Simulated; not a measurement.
Program: an electronic-structure code.

The input (input.yaml):

```yaml
crystal:
  lattice:
    - [-2.186416, 3.786984, 2.837052]
    - [4.372833, 0.0, 2.837052]
    - [4.372833, 7.573968, 0.0]
  atoms:
    - { symbol: Ti, position: [0.13859887, 0.4534708, 0.13217965] }
    - { symbol: Ti, position: [0.20951842, 0.90596325, 0.23924852] }
    - { symbol: Re, position: [0.00449394, -0.01546109, 0.01607167] }
    - { symbol: Ti, position: [0.11661315, 0.44275388, 0.61033983] }
    - { symbol: Ti, position: [0.4073108, 1.09747817, 0.63153143] }
    - { symbol: Re, position: [-0.04530603, 0.00079942, 0.53411718] }
    - { symbol: Ti, position: [0.61313062, -0.00017559, 0.38122288] }
    - { symbol: Ti, position: [0.76725588, 0.49988202, 0.44368579] }
    - { symbol: Re, position: [0.49779661, 0.56850059, 0.25526983] }
    - { symbol: Ti, position: [0.57682843, -0.08259527, 0.8875554] }
    - { symbol: Ti, position: [1.02814197, 0.68408661, 0.84113854] }
    - { symbol: Re, position: [0.47143411, 0.51685586, 0.75605069] }
    - { symbol: Re, position: [0.63478553, 0.29835874, 0.0179734] }
basis:
  ecutwfc: 420.0
kpoints:
  mp_grid: { grid: [3, 3, 2] }
hamiltonian:
  xc: pbe
scf:
  occupations: { method: fermi_dirac, width: 0.15 }
  lower_state_search: "off"
  max_iter: 5
md:
  timestep: 9
  n_steps: 25
  ensemble: nvt_nose_hoover
  temperature: 1260.0
  initial_velocities: maxwell_boltzmann
  seed: 394220
  nose_hoover: { tau: 100.0, chain_length: 5 }
```

Launched with:

```bash
$ dft run input.yaml --threads 2 --pin off --max-ram 5120MiB --backend cpu --events-out ev --progress --plain --runs-dir out
```

**Question.** What does the program answer?

**Answer.** The calculation stopped without meeting its thresholds.

```
[...]
Error: did not converge after 5 iterations: dr2 = 5.20e-6 (threshold 1.30e-8), under the density mixer `msr1`, which `scf.mixing.algorithm: auto` chose by the deck's other keys (type `scf.mixing.algorithm: msr1` to keep it); raise `scf.max_iter`, which need not help a stalled SCF, or adjust the mixing (`scf.mixing`) or, under a smearing, its width (`scf.occupations.width`, in either direction: another width is another result); this run sums exchange and correlation on more points than the dense …
```

Timing: the PBE dynamics run behind this (13 atoms in its input) lasted 8.3 s of wall time on 2 threads of Arm Neoverse V1, with a peak memory of 0.56 GiB. The host was shared, so the time is rough. The program was a development build.
